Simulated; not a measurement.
# B2Ge+ (quartet): one geometry, many settings

What do other methods and options give for B2Ge+ (quartet) at this geometry, and how long do they take?

Method: the settings change from run to run; program: unnamed code, Gaussian basis.

23 further runs of the same task are left out: 6 that didn't finish, 17 set aside as unsound or not needed. Runs told in other sessions of the task aren't counted.

### 1 The system

The geometry is a PBE0/def2-TZVP stationary point (not a proven minimum) of the parent state, kept for this charge and spin. No spin-orbit coupling is included. The filled d shell of Ge may be among the frozen orbitals whatever the setting's name suggests.

3 atoms, charge 1, spin multiplicity 4.

Atoms are counted from 1 here; the program's logs count them from 0.

Bond lengths: B1–B2 1.542 Å, B2–Ge3 1.941 Å. Angles: B1–B2–Ge3 180.0°.

Coordinates:

```xyz
3
B2Ge
B     0.0000    0.0000   -1.6747
B     0.0000    0.0000   -0.1332
Ge    0.0000    0.0000    1.8079
```

### 2 MP2 on ROHF/cc-pVDZ

in.yaml reads:

```yaml
crystal:
  periodic: [false, false, false]
  atoms:
    - {symbol: B, position_ang: [0.000000, 0.000000, -1.674700]}
    - {symbol: B, position_ang: [0.000000, 0.000000, -0.133200]}
    - {symbol: Ge, position_ang: [0.000000, 0.000000, 1.807900]}
basis:
  gaussian: {orbitals: cc-pVDZ, point_charges: [{charge: -1.00, position_ang: [3.786, 0.005, -0.066]}]}
total_charge: 1
magnetization: {spin_polarized: false, initial_magnetization: 3}
correlation: {method: mp2, electrons: outside_noble_gas}
```

Run with:

```
$ dft run in.yaml --threads 1 --pin off --events-out ev --progress --plain --max-ram 2393MiB
```

Standard output:

```text
Functional definition: HF
  name "HF"
  cite "Fock, Z. Phys. 61, 126 (1930) doi:10.1007/BF01340294"
  parent pbe
  exchange = exact_x
  correlation = 0
595 factors; integrals over basis functions are off by at most 1.3e-3 eV
mean field evaluation 1: about -57805.1192 eV, gradient 1.4e1 eV
mean field evaluation 2: about -57805.2505 eV, gradient 1.4e1 eV
mean field evaluation 4: about -57807.4561 eV, gradient 4.4e0 eV
mean field evaluation 8: about -57807.7646 eV, gradient 1.4e0 eV
mean field evaluation 16: about -57807.7877 eV, gradient 1.4e-6 eV
mean field evaluation 32: about -57807.7475 eV, gradient 5.8e-1 eV
mean field evaluation 64: about -57805.9853 eV, gradient 7.3e0 eV
mean field evaluation 96: about -57802.5765 eV, gradient 6.2e0 eV
mean field -57807.78767280 eV, -2124.3970134496 hartree, gradient 2.3e-6 eV, S^2 3.750000; 9 other end points of the search recorded, 0 dependent functions left out
mean field evaluation 128: about -57807.8611 eV, gradient 1.8e-1 eV
mean field evaluation 160: about -57807.8660 eV, gradient 2.2e-1 eV
16 core orbitals not correlated: weight in the atoms' cores, before any rotation towards them, 0.999 or more for the frozen orbitals, at most 0.000 for the correlated occupied ones
reference -57807.78767280 eV, -2124.3970134496 hartree; 6, 3 occupied and 33, 36 virtual orbitals, 595 factors
second order -3.80419121 eV of doubles, -0.04188053 eV of singles
Total energy: -57811.63374454 eV, -2124.5383539791 hartree
```

It took 3.4 s on 1 thread of Arm Neoverse V2, shared host.

### 3 MP2 on ROHF/STO-3G

Changes to in.yaml since step 2:

```diff
@@ -7,3 +7,3 @@
 basis:
-  gaussian: {orbitals: cc-pVDZ, point_charges: [{charge: -1.00, position_ang: [3.786, 0.005, -0.066]}]}
+  gaussian: {orbitals: STO-3G, fitting: {mean_field: def2-universal-jkfit}}
 total_charge: 1
```

Launched as before.

Standard output (excerpt; [...] marks lines left out):

```text
Functional definition: HF
  name "HF"
  cite "Fock, Z. Phys. 61, 126 (1930) doi:10.1007/BF01340294"
  parent pbe
[...]
416 factors; integrals over basis functions are off by at most 1.6e-2 eV
[...]
mean field -57146.13347097 eV, -2100.0816700176 hartree, gradient 3.0e-6 eV, S^2 3.750000; 9 other end points of the search recorded, 0 dependent functions left out
[...]
16 core orbitals not correlated, not the lowest: weight in the atoms' cores, before any rotation towards them, 0.848 or more for the frozen orbitals, at most 0.119 for the correlated occupied ones
reference -57146.13347097 eV, -2100.0816700176 hartree; 6, 3 occupied and 6, 9 virtual orbitals, 416 factors
second order -2.03988920 eV of doubles, -0.04077746 eV of singles
Total energy: -57148.21413763 eV, -2100.1581331070 hartree
```

Run time: 1.8 s. Hardware: 1 thread of Arm Neoverse V2, shared host.

### 4 CCSD(T) on ROHF/6-31G

in.yaml reads:

```yaml
crystal:
  periodic: [false, false, false]
  atoms:
    - {symbol: B, position_ang: [0.000000, 0.000000, -1.674700]}
    - {symbol: B, position_ang: [0.000000, 0.000000, -0.133200]}
    - {symbol: Ge, position_ang: [0.000000, 0.000000, 1.807900]}
basis:
  gaussian: {orbitals: 6-31G}
total_charge: 1
magnetization: {spin_polarized: false, initial_magnetization: 3}
correlation: {method: ccsd_t, electrons: outside_noble_gas, diis_vectors: 12}
accuracy: high
scf: {lower_state_search: light}
```

Launched as before.

Standard output (excerpt; [...] marks lines left out):

```text
Functional definition: HF
  name "HF"
  cite "Fock, Z. Phys. 61, 126 (1930) doi:10.1007/BF01340294"
  parent pbe
[...]
840 factors; integrals over basis functions are off by at most 4.3e-9 eV
[...]
mean field -57795.64425030 eV, -2123.9507509039 hartree, gradient 2.8e-8 eV, S^2 3.750000; 17 other end points of the search recorded, 0 dependent functions left out
[...]
determinant -57795.64425030 eV, -2123.9507509039 hartree, with singles and doubles -57798.91902210 eV, -2124.0710965478 hartree
determinant -57793.52805461 eV, -2123.8729821466 hartree, with singles and doubles -57796.36042317 eV, -2123.9770697714 hartree
determinant -57793.48201887 eV, -2123.8712903644 hartree, with singles and doubles -57797.51969840 eV, -2124.0196723504 hartree
determinant -57793.46065194 eV, -2123.8705051443 hartree, with singles and doubles -57797.48808202 eV, -2124.0185104697 hartree
determinant -57793.45725624 eV, -2123.8703803544 hartree, with singles and doubles -57797.49719504 eV, -2124.0188453669 hartree
determinant -57792.40726766 eV, -2123.8317939858 hartree, with singles and doubles -57795.87304884 eV, -2123.9591590950 hartree
determinant -57792.15761983 eV, -2123.8226195975 hartree, with singles and doubles -57796.18530784 eV, -2123.9706344017 hartree
16 core orbitals not correlated: weight in the atoms' cores, before any rotation towards them, 0.998 or more for the frozen orbitals, at most 0.000 for the correlated occupied ones
reference -57795.64425030 eV, -2123.9507509039 hartree; 6, 3 occupied and 25, 28 virtual orbitals, 840 factors
second order -2.41820310 eV of doubles, -0.04342690 eV of singles
cycle   1  -3.27442935 eV  change    3.4e-4 eV  update   1.6e-3
[...]
cycle  19  -3.27509373 eV  change  -3.1e-10 eV  update  7.8e-10
perturbative correction -0.11913185 eV, -0.0043780149 hartree
Total energy: -57799.03847589 eV, -2124.0754863934 hartree
```

Run time: 13 s. Hardware: 1 thread of Arm Neoverse V2, shared host.

From the report: correlation -3.3942 eV; T1 0.027; largest double amplitude 0.08.

### 5 CCSD(T) on ROHF/6-31G*

in.yaml reads:

```yaml
crystal:
  periodic: [false, false, false]
  atoms:
    - {symbol: B, position_ang: [0.000000, 0.000000, -1.674700]}
    - {symbol: B, position_ang: [0.000000, 0.000000, -0.133200]}
    - {symbol: Ge, position_ang: [0.000000, 0.000000, 1.807900]}
basis:
  gaussian: {orbitals: "6-31G*", point_charges: [{charge: -0.50, position_ang: [3.758, 0.658, 0.813]}]}
total_charge: 1
magnetization: {spin_polarized: false, initial_magnetization: 3}
hamiltonian: {pseudopotentials: {relativity: scalar}}
correlation: {method: ccsd_t, electrons: outside_noble_gas}
accuracy: high
```

Launched as before.

Standard output (excerpt; [...] marks lines left out):

```text
Functional definition: HF
  name "HF"
  cite "Fock, Z. Phys. 61, 126 (1930) doi:10.1007/BF01340294"
  parent pbe
[...]
1115 factors; integrals over basis functions are off by at most 4.4e-9 eV
[...]
mean field -58272.97710190 eV, -2141.4924096524 hartree, gradient 8.0e-8 eV, S^2 3.750000; 7 other end points of the search recorded, 0 dependent functions left out
[...]
determinant -58272.97710190 eV, -2141.4924096524 hartree, with singles and doubles -58277.83658841 eV, -2141.6709924876 hartree
determinant -58271.20577720 eV, -2141.4273146704 hartree, with singles and doubles -58275.70487913 eV, -2141.5926536165 hartree
determinant -58270.54222821 eV, -2141.4029296947 hartree, with singles and doubles -58276.09358364 eV, -2141.6069382438 hartree
determinant -58269.58299769 eV, -2141.3676786230 hartree, with singles and doubles -58275.13933252 eV, -2141.5718701621 hartree
16 core orbitals not correlated: weight in the atoms' cores, before any rotation towards them, 0.999 or more for the frozen orbitals, at most 0.000 for the correlated occupied ones
reference -58272.97710190 eV, -2141.4924096524 hartree; 6, 3 occupied and 43, 46 virtual orbitals, 1115 factors
second order -3.87867062 eV of doubles, -0.04445130 eV of singles
cycle   1  -4.85969087 eV  change   -2.0e-4 eV  update   1.9e-3
[...]
cycle  25  -4.86115232 eV  change  -4.1e-10 eV  update  7.9e-10
perturbative correction -0.22089089 eV, -0.0081175903 hartree
Total energy: -58278.05914511 eV, -2141.6791712956 hartree
Relativity: scalar
```

Run time: 16 s. Hardware: 1 thread of Arm Neoverse V2, shared host; peak memory 0.28 GiB.

From the report: correlation -5.0820 eV; T1 0.028; largest double amplitude 0.09.

### 6 BCCD(T) on UHF/cc-pVDZ

in.yaml reads:

```yaml
crystal:
  periodic: [false, false, false]
  atoms:
    - {symbol: B, position_ang: [0.000000, 0.000000, -1.674700]}
    - {symbol: B, position_ang: [0.000000, 0.000000, -0.133200]}
    - {symbol: Ge, position_ang: [0.000000, 0.000000, 1.807900]}
basis:
  gaussian: {orbitals: cc-pVDZ}
total_charge: 1
magnetization: {spin_polarized: true, initial_magnetization: 3}
correlation: {method: bccd_t, electrons: valence}
output: {forces: true}
```

Same command.

Standard output (excerpt; [...] marks lines left out):

```text
Functional definition: HF
  name "HF"
  cite "Fock, Z. Phys. 61, 126 (1930) doi:10.1007/BF01340294"
  parent pbe
[...]
595 factors; integrals over basis functions are off by at most 1.3e-3 eV
[...]
mean field -57804.29936777 eV, -2124.2688206041 hartree, gradient 3.9e-6 eV, S^2 3.761787; 15 other end points of the search recorded, 0 dependent functions left out
determinant -57804.29936777 eV, -2124.2688206041 hartree, with singles and doubles -57809.50385888 eV, -2124.4600821246 hartree
determinant -57802.78226515 eV, -2124.2130681111 hartree, with singles and doubles -57807.87917283 eV, -2124.4003760138 hartree
determinant -57802.49624140 eV, -2124.2025569322 hartree, with singles and doubles -57807.81622730 eV, -2124.3980628081 hartree
determinant -57802.41103728 eV, -2124.1994257388 hartree, with singles and doubles -57807.22395299 eV, -2124.3762971286 hartree
[...]
11 core orbitals not correlated: weight in the atoms' cores, before any rotation towards them, 1.000 or more for the frozen orbitals, at most 0.000 for the correlated occupied ones
reference -57804.29936777 eV, -2124.2688206041 hartree; 11, 8 occupied and 33, 36 virtual orbitals, 595 factors
second order -4.20385282 eV of doubles, -0.00000000 eV of singles
cycle   1  -5.19652178 eV  change    8.0e-3 eV  update   7.6e-3
[...]
cycle  14  -5.19474381 eV  change   -1.0e-7 eV  update   6.9e-8
perturbative correction -0.24888199 eV, -0.0091462445 hartree
[...]
Total energy: -57809.74299357 eV, -2124.4688701625 hartree
Atom 0 at     0.000000     0.000000    -1.674700 Å, force    -0.000000     0.000000    -2.136807 eV/Å
Atom 1 at     0.000000     0.000000    -0.133200 Å, force     0.000000    -0.000000     0.182759 eV/Å
Atom 2 at     0.000000     0.000000     1.807900 Å, force    -0.000000     0.000000     1.954048 eV/Å
Dipole moment:     0.000000     0.000000    -0.614069 e Å
```

Run time: 24 s. Hardware: 1 thread of Arm Neoverse V2, shared host; peak memory 0.29 GiB.

From the report: ⟨S²⟩ of the determinant 3.762 (pure quartet: 3.75); correlation -5.4436 eV; largest double amplitude 0.08.

### 7 CISD/x2c-TZVPPall

in.yaml reads:

```yaml
crystal:
  periodic: [false, false, false]
  atoms:
    - {symbol: B, position_ang: [0.000000, 0.000000, -1.674700]}
    - {symbol: B, position_ang: [0.000000, 0.000000, -0.133200]}
    - {symbol: Ge, position_ang: [0.000000, 0.000000, 1.807900]}
basis:
  gaussian: {orbitals: x2c-TZVPPall}
total_charge: 1
magnetization: {spin_polarized: false, initial_magnetization: 3}
correlation: {active_space: {ras: {orbitals: [3, 3, 88], electrons: 9, max_holes: 2, max_particles: 2}, fixed_orbitals: true}}
scf: {lower_state_search: off}
```

Launched as before.

Standard output (excerpt; [...] marks lines left out):

```text
Functional definition: HF
  name "HF"
  cite "Fock, Z. Phys. 61, 126 (1930) doi:10.1007/BF01340294"
  parent pbe
[...]
713 factors; integrals over basis functions are off by at most 8.9e-4 eV
[...]
mean field -58397.18907957 eV, -2146.0571156378 hartree, gradient 2.8e-6 eV, S^2 3.750000; 0 other end points of the search recorded, 0 dependent functions left out
reference -58397.18907957 eV, -2146.0571156378 hartree; 22, 19 occupied and 88, 91 virtual orbitals, 713 factors
state -58402.40147451 eV, -2146.2486676185 hartree
Total energy: -58402.40147451 eV, -2146.2486676185 hartree
Relativity: scalar
Checks for a lower state left out: stability, starts, cluster_reference, orbital_swaps, neighbouring_geometries, increment
```

Wall time 53 s (1 thread of Arm Neoverse V2, shared host); peak memory 0.45 GiB.

From the report: 243,421 determinants.

### 8 All runs side by side

```csv
level,correlated,functions,energy (eV),time
MP2 on ROHF/cc-pVDZ (beside a point charge),outside noble gas,55,-57811.6337,3.4 s
MP2 on ROHF/STO-3G,outside noble gas,28,-57148.2141,1.8 s
CCSD(T) on ROHF/6-31G,outside noble gas,47,-57799.0385,13 s
"CCSD(T) on ROHF/6-31G* (beside a point charge, relativity set)",outside noble gas,65,-58278.0591,16 s
BCCD(T) on UHF/cc-pVDZ,valence,55,-57809.7430,24 s
CISD/x2c-TZVPPall,outside noble gas,110,-58402.4015,53 s
```

### 9 What came out

| quantity | value |
| --- | --- |
| runs | 6 |
| quickest | MP2 on ROHF/STO-3G, 1.8 s |
| slowest | CISD/x2c-TZVPPall, 53 s |

In words: Total energies in different bases, with other cores or another treatment of relativity can't be set against each other. «valence» and «outside noble gas» are the program's key words; the logs give how many orbitals each freezes, and for Ga to Kr the 3d shell needn't follow the word's plain sense. CISD/x2c-TZVPPall took 29 times as long as MP2 on ROHF/STO-3G; the jobs differ in more than the method.
